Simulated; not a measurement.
Runs of the program on ZrIn. The structure is tetragonal, space group P4/mmm (No. 123). The conventional cell has a = 3.141 Å, b = 3.141 Å, c = 4.454 Å, α = 90.00°, β = 90.00°, γ = 90.00°. Around In (site symmetry 4/mmm) lie 4 In at 3.14 Å and 8 Zr at 3.15 Å. Around Zr (site symmetry 4/mmm) lie 4 Zr at 3.14 Å and 8 In at 3.15 Å. The cell comes from a database or a generator and needn't be the stable form of this composition.

| task | level | potentials or basis | spin | cell | k mesh | cutoff (eV) | pressure (GPa) | relaxed volume (Å³/atom) |
| --- | --- | --- | --- | --- | --- | --- | --- | --- |
| relaxation of cell and atoms | LDA | all-electron LAPW, scalar-relativistic | off | relaxed | 9 × 9 × 6 | - | 0.0 | 20.65 |
| relaxation of cell and atoms | PBEsol | all-electron LAPW, relativistic spinors | SOC, no magnetisation | relaxed | 7 × 7 × 5 | - | 0.0 | 21.26 |
| relaxation of cell and atoms | PBEsol | all-electron LAPW, scalar-relativistic | off | relaxed | 9 × 9 × 6 | - | 0.0 | 21.26 |
| band structure | PBEsol | all-electron LAPW, relativistic spinors | SOC, no magnetisation | as given | 7 × 7 × 5 | 195 | -3.2 | - |
| band structure | PBEsol | all-electron LAPW, scalar-relativistic | off | as given | 7 × 7 × 5 | 195 | (b) | - |
| relaxation of cell and atoms | PBEsol | all-electron LAPW, scalar-relativistic | off | relaxed | 7 × 7 × 5 | - | 0.0 | 21.27 |
| relaxation of cell and atoms | BLYP | all-electron LAPW, scalar-relativistic | off | relaxed | 9 × 9 × 6 | - | 0.0 | (a) |

Alike in all rows: smearing fermi-dirac 0.05 eV; basis error allowed 0.001 eV/atom.

**Question.** Fill in the values left out.

**Answer.** (a) 23.27; (b) -3.1.

Caveats: the k mesh is thin for a metal, which can move the energy by tens of meV per atom (some runs).

Not every run made on this cell is shown here.

Wall times with 2 atoms in the input: PBEsol band structure, 14 s; PBEsol cell relaxation (2 runs), 39 to 76 s each; BLYP cell relaxation, 71 s; LDA cell relaxation, 81 s; PBEsol band structure with spin-orbit coupling, 2.1 min; PBEsol cell relaxation with spin-orbit coupling, 6.2 min. They ran on one thread of Arm Neoverse V1. The times give a sense of scale, and aren't a controlled comparison. The hosts were shared, so the times are rough. The program was a development build.
